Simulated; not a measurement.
# ZrCl (sextet): inputs that go wrong

3 inputs are run for ZrCl (sextet) as typed; the log has to tell whether the result can be used and what must change.

The runs use an electronic-structure code, Gaussian basis; the settings change from run to run.

25 further runs of the same task are left out: 11 for a known fault of the program, 4 that didn't finish, 10 set aside as unsound or not needed.

## Step 1: What is computed

The geometry is a PBE0/def2-TZVP stationary point (not a proven minimum) of the parent state, kept for this charge and spin. No spin-orbit coupling is included. Elements past krypton take def2 core potentials.

2 atoms, charge 0, spin multiplicity 6.

Atoms are counted from 1 here; the program's logs count them from 0.

Bond lengths: Zr1–Cl2 2.345 Å.

As a file:

```
atom    x (Å)    y (Å)    z (Å)
 Zr1  0.00000  0.00000  0.00000
 Cl2  0.00000  0.00000  2.34457
```

## Step 2: Input 1

Contents of in.yaml:

```yaml
crystal:
  periodic: [false, false, false]
  atoms:
    - {symbol: Zr, position_ang: [0.000000, 0.000000, 0.000000]}
    - {symbol: Cl, position_ang: [0.000000, 0.000000, 2.344575]}
basis:
  gaussian: {orbitals: def2-SVP}
magnetization: {spin_polarized: false, initial_magnetization: 5}
correlation: {method: fic_mrcisd_q, electrons: outside_noble_gas, active_space: {window: {electrons: 7, orbitals: 7}, places: [1, 2]}}
```

Command:

```sh
> dft run in.yaml --threads 1 --pin off --events-out ev --progress --plain --max-ram 2393MiB
```

Standard output:

```text
Error: invalid value for `correlation.active_space`: name one of window, places and ras
```

Wall time 0.03 s (1 thread of Arm Neoverse V1, shared host).

Diagnosis: The run was refused. The active space is defined twice. Fix: keep one definition.

## Step 3: Input 2

Contents of in.yaml:

```yaml
crystal:
  periodic: [false, false, false]
  atoms:
    - {symbol: Zr, position_ang: [0.000000, 0.000000, 0.000000]}
    - {symbol: Cl, position_ang: [0.000000, 0.000000, 2.344575]}
basis:
  gaussian: {orbitals: def2-SVP}
magnetization: {spin_polarized: false, initial_magnetization: 5}
correlation: {active_space: {ras: {orbitals: [3, 5, 32], electrons: 12, max_holes: 2, max_particles: 2}, fixed_orbitals: true}}
scf: {lower_state_search: light}
```

Same command.

Standard output:

```text
Functional definition: HF
  name "HF"
  cite "Fock, Z. Phys. 61, 126 (1930) doi:10.1007/BF01340294"
  parent pbe
  exchange = exact_x
  correlation = 0
488 factors; integrals over basis functions are off by at most 1.1e-3 eV
mean field evaluation 1: about -13758.8144 eV, gradient 1.6e1 eV
mean field evaluation 2: about -13758.8227 eV, gradient 1.6e1 eV
mean field evaluation 4: about -13760.1347 eV, gradient 2.0e0 eV
mean field evaluation 8: about -13760.2246 eV, gradient 5.0e-1 eV
mean field evaluation 16: about -13760.2622 eV, gradient 7.6e-4 eV
mean field evaluation 32: about -13760.4490 eV, gradient 2.2e-1 eV
mean field evaluation 64: about -13760.3489 eV, gradient 9.4e-2 eV
mean field evaluation 96: about -13760.2622 eV, gradient 5.9e-5 eV
mean field evaluation 128: about -13758.2737 eV, gradient 1.3e1 eV
mean field evaluation 160: about -13760.4550 eV, gradient 1.2e-5 eV
mean field evaluation 192: about -13760.4550 eV, gradient 3.4e-6 eV
mean field evaluation 224: about -13760.4545 eV, gradient 4.5e-2 eV
mean field evaluation 256: about -13760.4549 eV, gradient 3.3e-1 eV
mean field evaluation 288: about -13760.4568 eV, gradient 1.8e-2 eV
mean field evaluation 320: about -13760.4561 eV, gradient 1.3e-1 eV
mean field evaluation 352: about -13759.7809 eV, gradient 2.3e0 eV
mean field evaluation 384: about -13760.3533 eV, gradient 4.2e-2 eV
mean field evaluation 416: about -13760.4385 eV, gradient 2.4e0 eV
mean field evaluation 448: about -13760.3766 eV, gradient 1.3e0 eV
mean field evaluation 480: about -13760.3407 eV, gradient 8.2e-1 eV
mean field evaluation 512: about -13758.8143 eV, gradient 1.6e1 eV
mean field evaluation 544: about -13760.2622 eV, gradient 1.1e-3 eV
mean field -13760.45693305 eV, -505.6874651168 hartree, gradient 2.3e-6 eV, S^2 8.750000; 25 other end points of the search recorded, 0 dependent functions left out
reference -13760.45693305 eV, -505.6874651168 hartree; 17, 12 occupied and 32, 37 virtual orbitals, 488 factors
Error: 12 electrons in 40 orbitals form no window around the highest filled level of the reference
```

It took 8.5 s on 1 thread of Arm Neoverse V1, shared host.

Diagnosis: The run stopped with an error. The electron count of the restricted space is wrong. Cure: count the correlated electrons again.

## Step 4: Input 3

Contents of in.yaml:

```yaml
crystal:
  periodic: [false, false, false]
  atoms:
    - {symbol: Zr, position_ang: [0.000000, 0.000000, 0.000000]}
    - {symbol: Cl, position_ang: [0.000000, 0.000000, 2.344575]}
basis:
  gaussian: {orbitals: def2-SVP}
magnetization: {spin_polarized: false, initial_magnetization: 5}
hamiltonian: {pseudopotentials: {relativity: scalar}}
correlation: {method: fic_mrcisd_q, electrons: valence}
```

Launched as before.

Standard output:

```text
Error: this correlation method needs an active space: name one as the reference
```

Run time: 0.03 s. Hardware: 1 thread of Arm Neoverse V1, shared host.

**Diagnosis.** The run was refused. This method needs an active space and has none. Fix: add an active_space block.

## Step 5: Summary

```
input                    level                ended                                                cause    time
    1   MRCISD+Q(7,7)/def2-SVP              refused                    the active space is defined twice  0.03 s
    2            CISD/def2-SVP  stopped by an error  the electron count of the restricted space is wrong   8.5 s
    3  'fic_mrcisd_q'/def2-SVP              refused       this method needs an active space and has none  0.03 s
```

2 refused, 1 stopped by an error.
